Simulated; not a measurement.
# SiH3Br (singlet): B2PLYP, PBE-QIDH, RKS PBE0 over a scan of the distance Br1–H2 along a hydrogen transfer, cc-pVDZ, part 2 of 3

Gaussian basis; cc-pVDZ, all electrons in the functionals, frozen cores in the correlation of double hybrids and RPA. Earlier steps stand in the parts before.

### Step 10. B2PLYP, 1.849 Å

Contents of in.yaml:

```yaml
crystal:
  periodic: [false, false, false]
  atoms:
    - {symbol: Br, position_ang: [-0.919720, 0.015876, 0.000000]}
    - {symbol: H, position_ang: [0.929280, 0.015876, 0.000000]}
    - {symbol: Si, position_ang: [2.369280, 0.015876, 0.000000]}
    - {symbol: H, position_ang: [2.981460, -0.858408, 1.090012]}
    - {symbol: H, position_ang: [2.981460, -0.858408, -1.090012]}
basis:
  gaussian: {orbitals: cc-pVDZ}
magnetization: {spin_polarized: true, initial_magnetization: 0}
hamiltonian: {xc: {name: B2PLYP}}
correlation: {electrons: outside_noble_gas}
```

On the command line:

```bash
> dft run in.yaml --threads 1 --pin off --events-out ev --progress --plain --max-ram 2393MiB
```

Log, shortened:

```text
Functional definition: B2PLYP
  name "B2PLYP"
  cite "Grimme, J. Chem. Phys. 124, 034108 (2006) doi:10.1063/1.2148954"
  cite "Becke, Phys. Rev. A 38, 3098 (1988) doi:10.1103/PhysRevA.38.3098"
  cite "Lee, Yang & Parr, Phys. Rev. B 37, 785 (1988) doi:10.1103/PhysRevB.37.785"
[...]
631 factors; integrals over basis functions are off by at most 1.3e-3 eV
[...]
mean field -77951.67310088 eV, -2864.6711489156 hartree, gradient 1.8e-6 eV, S^2 0.747204; 7 other end points of the search recorded, 0 dependent functions left out
19 core orbitals not correlated: weight in the atoms' cores, before any rotation towards them, 1.000 or more for the frozen orbitals, at most 0.000 for the correlated occupied ones
reference -77951.67323885 eV, -2864.6711539859 hartree; 7, 7 occupied and 34, 34 virtual orbitals, 631 factors
second order -6.99992413 eV of doubles, -0.00000000 eV of singles
Total energy: -77953.56321837 eV, -2864.7406094520 hartree
```

Run time: 11 s. Hardware: 1 thread of Arm Neoverse V2, shared host.

From the report: ⟨S²⟩ of the determinant 0.747 (pure singlet: 0.00). The determinant is far from a pure spin state, so its energy mixes those of several spin states (harmless only where they are near-degenerate, as at dissociation).

From 1.421 Å: +0.492 eV.

### Step 11. PBE-QIDH, 1.321 Å

Contents of in.yaml:

```yaml
crystal:
  periodic: [false, false, false]
  atoms:
    - {symbol: Br, position_ang: [-0.914926, 0.015876, 0.000000]}
    - {symbol: H, position_ang: [0.406074, 0.015876, 0.000000]}
    - {symbol: Si, position_ang: [2.374074, 0.015876, 0.000000]}
    - {symbol: H, position_ang: [2.986254, -0.858408, 1.090012]}
    - {symbol: H, position_ang: [2.986254, -0.858408, -1.090012]}
basis:
  gaussian: {orbitals: cc-pVDZ}
magnetization: {spin_polarized: true, initial_magnetization: 0}
hamiltonian: {xc: {name: PBE-QIDH}}
correlation: {electrons: outside_noble_gas}
```

Same command.

Log, shortened:

```text
Functional definition: PBE-QIDH
  name "PBE-QIDH"
  cite "Brémond, Sancho-García, Pérez-Jiménez & Adamo, J. Chem. Phys. 141, 031101 (2014) doi:10.1063/1.4890314"
  cite "Perdew, Burke & Ernzerhof, Phys. Rev. Lett. 77, 3865 (1996) doi:10.1103/PhysRevLett.77.3865"
[...]
631 factors; integrals over basis functions are off by at most 1.3e-3 eV
[...]
mean field -77942.74978091 eV, -2864.3432229551 hartree, gradient 2.3e-6 eV, S^2 0.195086; 3 other end points of the search recorded, 0 dependent functions left out
19 core orbitals not correlated: weight in the atoms' cores, before any rotation towards them, 1.000 or more for the frozen orbitals, at most 0.000 for the correlated occupied ones
reference -77942.74979030 eV, -2864.3432233002 hartree; 7, 7 occupied and 34, 34 virtual orbitals, 631 factors
second order -6.78337672 eV of doubles, -0.00000000 eV of singles
Total energy: -77945.01091587 eV, -2864.4263181324 hartree
```

Run time: 5.5 s. Hardware: 1 thread of Arm Neoverse V2, shared host.

From the report: ⟨S²⟩ of the determinant 0.195 (pure singlet: 0.00).

### Step 12. PBE-QIDH, 1.421 Å

Contents of in.yaml:

```yaml
crystal:
  periodic: [false, false, false]
  atoms:
    - {symbol: Br, position_ang: [-0.915831, 0.015876, 0.000000]}
    - {symbol: H, position_ang: [0.504769, 0.015876, 0.000000]}
    - {symbol: Si, position_ang: [2.373169, 0.015876, 0.000000]}
    - {symbol: H, position_ang: [2.985350, -0.858408, 1.090012]}
    - {symbol: H, position_ang: [2.985350, -0.858408, -1.090012]}
basis:
  gaussian: {orbitals: cc-pVDZ}
magnetization: {spin_polarized: true, initial_magnetization: 0}
hamiltonian: {xc: {name: PBE-QIDH}}
correlation: {electrons: outside_noble_gas}
```

Same command.

Log, shortened:

```text
Functional definition: PBE-QIDH
  name "PBE-QIDH"
  cite "Brémond, Sancho-García, Pérez-Jiménez & Adamo, J. Chem. Phys. 141, 031101 (2014) doi:10.1063/1.4890314"
  cite "Perdew, Burke & Ernzerhof, Phys. Rev. Lett. 77, 3865 (1996) doi:10.1103/PhysRevLett.77.3865"
[...]
633 factors; integrals over basis functions are off by at most 1.4e-3 eV
[...]
mean field -77942.93929858 eV, -2864.3501876009 hartree, gradient 2.1e-6 eV, S^2 0.269837; 3 other end points of the search recorded, 0 dependent functions left out
19 core orbitals not correlated: weight in the atoms' cores, before any rotation towards them, 1.000 or more for the frozen orbitals, at most 0.000 for the correlated occupied ones
reference -77942.93930794 eV, -2864.3501879450 hartree; 7, 7 occupied and 34, 34 virtual orbitals, 633 factors
second order -6.81439079 eV of doubles, -0.00000000 eV of singles
Total energy: -77945.21077154 eV, -2864.4336626925 hartree
```

Run time: 6 s. Hardware: 1 thread of Arm Neoverse V2, shared host.

From the report: ⟨S²⟩ of the determinant 0.270 (pure singlet: 0.00).

### Step 13. PBE-QIDH, 1.482 Å

Contents of in.yaml:

```yaml
crystal:
  periodic: [false, false, false]
  atoms:
    - {symbol: Br, position_ang: [-0.916388, 0.015876, 0.000000]}
    - {symbol: H, position_ang: [0.565612, 0.015876, 0.000000]}
    - {symbol: Si, position_ang: [2.372612, 0.015876, 0.000000]}
    - {symbol: H, position_ang: [2.984792, -0.858408, 1.090012]}
    - {symbol: H, position_ang: [2.984792, -0.858408, -1.090012]}
basis:
  gaussian: {orbitals: cc-pVDZ}
magnetization: {spin_polarized: true, initial_magnetization: 0}
hamiltonian: {xc: {name: PBE-QIDH}}
correlation: {electrons: outside_noble_gas}
```

Launched as before.

Log, shortened:

```text
Functional definition: PBE-QIDH
  name "PBE-QIDH"
  cite "Brémond, Sancho-García, Pérez-Jiménez & Adamo, J. Chem. Phys. 141, 031101 (2014) doi:10.1063/1.4890314"
  cite "Perdew, Burke & Ernzerhof, Phys. Rev. Lett. 77, 3865 (1996) doi:10.1103/PhysRevLett.77.3865"
[...]
630 factors; integrals over basis functions are off by at most 1.4e-3 eV
[...]
mean field -77942.94639215 eV, -2864.3504482850 hartree, gradient 2.7e-6 eV, S^2 0.343227; 3 other end points of the search recorded, 0 dependent functions left out
19 core orbitals not correlated: weight in the atoms' cores, before any rotation towards them, 1.000 or more for the frozen orbitals, at most 0.000 for the correlated occupied ones
reference -77942.94640149 eV, -2864.3504486282 hartree; 7, 7 occupied and 34, 34 virtual orbitals, 630 factors
second order -6.80820697 eV of doubles, -0.00000000 eV of singles
Total energy: -77945.21580381 eV, -2864.4338476253 hartree
```

It took 6 s on 1 thread of Arm Neoverse V2, shared host.

From the report: ⟨S²⟩ of the determinant 0.343 (pure singlet: 0.00).

From 1.421 Å: -0.005 eV.

### Step 14. PBE-QIDH, 1.543 Å

Contents of in.yaml:

```yaml
crystal:
  periodic: [false, false, false]
  atoms:
    - {symbol: Br, position_ang: [-0.916942, 0.015876, 0.000000]}
    - {symbol: H, position_ang: [0.626058, 0.015876, 0.000000]}
    - {symbol: Si, position_ang: [2.372058, 0.015876, 0.000000]}
    - {symbol: H, position_ang: [2.984238, -0.858408, 1.090012]}
    - {symbol: H, position_ang: [2.984238, -0.858408, -1.090012]}
basis:
  gaussian: {orbitals: cc-pVDZ}
magnetization: {spin_polarized: true, initial_magnetization: 0}
hamiltonian: {xc: {name: PBE-QIDH}}
correlation: {electrons: outside_noble_gas}
```

The command is unchanged.

Log, shortened:

```text
Functional definition: PBE-QIDH
  name "PBE-QIDH"
  cite "Brémond, Sancho-García, Pérez-Jiménez & Adamo, J. Chem. Phys. 141, 031101 (2014) doi:10.1063/1.4890314"
  cite "Perdew, Burke & Ernzerhof, Phys. Rev. Lett. 77, 3865 (1996) doi:10.1103/PhysRevLett.77.3865"
[...]
630 factors; integrals over basis functions are off by at most 1.4e-3 eV
[...]
mean field -77942.91414456 eV, -2864.3492632078 hartree, gradient 2.5e-6 eV, S^2 0.433822; 3 other end points of the search recorded, 0 dependent functions left out
19 core orbitals not correlated: weight in the atoms' cores, before any rotation towards them, 1.000 or more for the frozen orbitals, at most 0.000 for the correlated occupied ones
reference -77942.91415387 eV, -2864.3492635499 hartree; 7, 7 occupied and 34, 34 virtual orbitals, 630 factors
second order -6.77588962 eV of doubles, -0.00000000 eV of singles
Total energy: -77945.17278374 eV, -2864.4322666668 hartree
```

Wall time 5.5 s (1 thread of Arm Neoverse V2, shared host).

From the report: ⟨S²⟩ of the determinant 0.434 (pure singlet: 0.00).

From 1.421 Å: +0.038 eV.

### Step 15. PBE-QIDH, 1.604 Å

Contents of in.yaml:

```yaml
crystal:
  periodic: [false, false, false]
  atoms:
    - {symbol: Br, position_ang: [-0.917496, 0.015876, 0.000000]}
    - {symbol: H, position_ang: [0.686504, 0.015876, 0.000000]}
    - {symbol: Si, position_ang: [2.371504, 0.015876, 0.000000]}
    - {symbol: H, position_ang: [2.983685, -0.858408, 1.090012]}
    - {symbol: H, position_ang: [2.983684, -0.858408, -1.090012]}
basis:
  gaussian: {orbitals: cc-pVDZ}
magnetization: {spin_polarized: true, initial_magnetization: 0}
hamiltonian: {xc: {name: PBE-QIDH}}
correlation: {electrons: outside_noble_gas}
```

Launched as before.

Log, shortened:

```text
Functional definition: PBE-QIDH
  name "PBE-QIDH"
  cite "Brémond, Sancho-García, Pérez-Jiménez & Adamo, J. Chem. Phys. 141, 031101 (2014) doi:10.1063/1.4890314"
  cite "Perdew, Burke & Ernzerhof, Phys. Rev. Lett. 77, 3865 (1996) doi:10.1103/PhysRevLett.77.3865"
[...]
630 factors; integrals over basis functions are off by at most 1.6e-3 eV
[...]
mean field -77942.86815281 eV, -2864.3475730422 hartree, gradient 5.3e-6 eV, S^2 0.532275; 2 other end points of the search recorded, 0 dependent functions left out
19 core orbitals not correlated: weight in the atoms' cores, before any rotation towards them, 1.000 or more for the frozen orbitals, at most 0.000 for the correlated occupied ones
reference -77942.86816210 eV, -2864.3475733835 hartree; 7, 7 occupied and 34, 34 virtual orbitals, 630 factors
second order -6.71757737 eV of doubles, -0.00000000 eV of singles
Total energy: -77945.10735455 eV, -2864.4298621886 hartree
```

Wall time 6.5 s (1 thread of Arm Neoverse V2, shared host).

From the report: ⟨S²⟩ of the determinant 0.532 (pure singlet: 0.00). The determinant is far from a pure spin state, so its energy mixes those of several spin states (harmless only where they are near-degenerate, as at dissociation).

From 1.421 Å: +0.103 eV.

### Step 16. PBE-QIDH, 1.665 Å

Contents of in.yaml:

```yaml
crystal:
  periodic: [false, false, false]
  atoms:
    - {symbol: Br, position_ang: [-0.918050, 0.015876, 0.000000]}
    - {symbol: H, position_ang: [0.746950, 0.015876, 0.000000]}
    - {symbol: Si, position_ang: [2.370950, 0.015876, 0.000000]}
    - {symbol: H, position_ang: [2.983131, -0.858408, 1.090012]}
    - {symbol: H, position_ang: [2.983131, -0.858408, -1.090012]}
basis:
  gaussian: {orbitals: cc-pVDZ}
magnetization: {spin_polarized: true, initial_magnetization: 0}
hamiltonian: {xc: {name: PBE-QIDH}}
correlation: {electrons: outside_noble_gas}
```

Launched as before.

Log, shortened:

```text
Functional definition: PBE-QIDH
  name "PBE-QIDH"
  cite "Brémond, Sancho-García, Pérez-Jiménez & Adamo, J. Chem. Phys. 141, 031101 (2014) doi:10.1063/1.4890314"
  cite "Perdew, Burke & Ernzerhof, Phys. Rev. Lett. 77, 3865 (1996) doi:10.1103/PhysRevLett.77.3865"
[...]
630 factors; integrals over basis functions are off by at most 1.8e-3 eV
[...]
mean field -77942.82188485 eV, -2864.3458727260 hartree, gradient 1.5e-6 eV, S^2 0.626311; 3 other end points of the search recorded, 0 dependent functions left out
19 core orbitals not correlated: weight in the atoms' cores, before any rotation towards them, 1.000 or more for the frozen orbitals, at most 0.000 for the correlated occupied ones
reference -77942.82189412 eV, -2864.3458730667 hartree; 7, 7 occupied and 34, 34 virtual orbitals, 630 factors
second order -6.64011859 eV of doubles, -0.00000000 eV of singles
Total energy: -77945.03526698 eV, -2864.4272130191 hartree
```

Wall time 8 s (1 thread of Arm Neoverse V2, shared host).

From the report: ⟨S²⟩ of the determinant 0.626 (pure singlet: 0.00). The determinant is far from a pure spin state, so its energy mixes those of several spin states (harmless only where they are near-degenerate, as at dissociation).

From 1.421 Å: +0.176 eV.

### Step 17. PBE-QIDH, 1.727 Å

Contents of in.yaml:

```yaml
crystal:
  periodic: [false, false, false]
  atoms:
    - {symbol: Br, position_ang: [-0.918613, 0.015876, 0.000000]}
    - {symbol: H, position_ang: [0.808387, 0.015876, 0.000000]}
    - {symbol: Si, position_ang: [2.370387, 0.015876, 0.000000]}
    - {symbol: H, position_ang: [2.982568, -0.858408, 1.090012]}
    - {symbol: H, position_ang: [2.982568, -0.858408, -1.090012]}
basis:
  gaussian: {orbitals: cc-pVDZ}
magnetization: {spin_polarized: true, initial_magnetization: 0}
hamiltonian: {xc: {name: PBE-QIDH}}
correlation: {electrons: outside_noble_gas}
```

Same command.

Log, shortened:

```text
Functional definition: PBE-QIDH
  name "PBE-QIDH"
  cite "Brémond, Sancho-García, Pérez-Jiménez & Adamo, J. Chem. Phys. 141, 031101 (2014) doi:10.1063/1.4890314"
  cite "Perdew, Burke & Ernzerhof, Phys. Rev. Lett. 77, 3865 (1996) doi:10.1103/PhysRevLett.77.3865"
[...]
629 factors; integrals over basis functions are off by at most 2.0e-3 eV
[...]
mean field -77942.77461910 eV, -2864.3441357419 hartree, gradient 4.8e-6 eV, S^2 0.708306; 3 other end points of the search recorded, 0 dependent functions left out
19 core orbitals not correlated: weight in the atoms' cores, before any rotation towards them, 1.000 or more for the frozen orbitals, at most 0.000 for the correlated occupied ones
reference -77942.77462837 eV, -2864.3441360824 hartree; 7, 7 occupied and 34, 34 virtual orbitals, 629 factors
second order -6.55184812 eV of doubles, -0.00000000 eV of singles
Total energy: -77944.95857774 eV, -2864.4243947416 hartree
```

Wall time 7.5 s (1 thread of Arm Neoverse V2, shared host).

From the report: ⟨S²⟩ of the determinant 0.708 (pure singlet: 0.00). The determinant is far from a pure spin state, so its energy mixes those of several spin states (harmless only where they are near-degenerate, as at dissociation).

From 1.421 Å: +0.252 eV.

### Step 18. PBE-QIDH, 1.788 Å

Contents of in.yaml:

```yaml
crystal:
  periodic: [false, false, false]
  atoms:
    - {symbol: Br, position_ang: [-0.919166, 0.015876, 0.000000]}
    - {symbol: H, position_ang: [0.868834, 0.015876, 0.000000]}
    - {symbol: Si, position_ang: [2.369834, 0.015876, 0.000000]}
    - {symbol: H, position_ang: [2.982014, -0.858408, 1.090012]}
    - {symbol: H, position_ang: [2.982014, -0.858408, -1.090012]}
basis:
  gaussian: {orbitals: cc-pVDZ}
magnetization: {spin_polarized: true, initial_magnetization: 0}
hamiltonian: {xc: {name: PBE-QIDH}}
correlation: {electrons: outside_noble_gas}
```

The command is unchanged.

Log, shortened:

```text
Functional definition: PBE-QIDH
  name "PBE-QIDH"
  cite "Brémond, Sancho-García, Pérez-Jiménez & Adamo, J. Chem. Phys. 141, 031101 (2014) doi:10.1063/1.4890314"
  cite "Perdew, Burke & Ernzerhof, Phys. Rev. Lett. 77, 3865 (1996) doi:10.1103/PhysRevLett.77.3865"
[...]
631 factors; integrals over basis functions are off by at most 1.2e-3 eV
[...]
mean field -77942.71593169 eV, -2864.3419790193 hartree, gradient 1.8e-6 eV, S^2 0.772702; 5 other end points of the search recorded, 0 dependent functions left out
19 core orbitals not correlated: weight in the atoms' cores, before any rotation towards them, 1.000 or more for the frozen orbitals, at most 0.000 for the correlated occupied ones
reference -77942.71594096 eV, -2864.3419793600 hartree; 7, 7 occupied and 34, 34 virtual orbitals, 631 factors
second order -6.46398820 eV of doubles, -0.00000000 eV of singles
Total energy: -77944.87060370 eV, -2864.4211617550 hartree
```

Wall time 8.5 s (1 thread of Arm Neoverse V2, shared host).

From the report: ⟨S²⟩ of the determinant 0.773 (pure singlet: 0.00). The determinant is far from a pure spin state, so its energy mixes those of several spin states (harmless only where they are near-degenerate, as at dissociation).

From 1.421 Å: +0.340 eV.

[end of part 2 of 3]
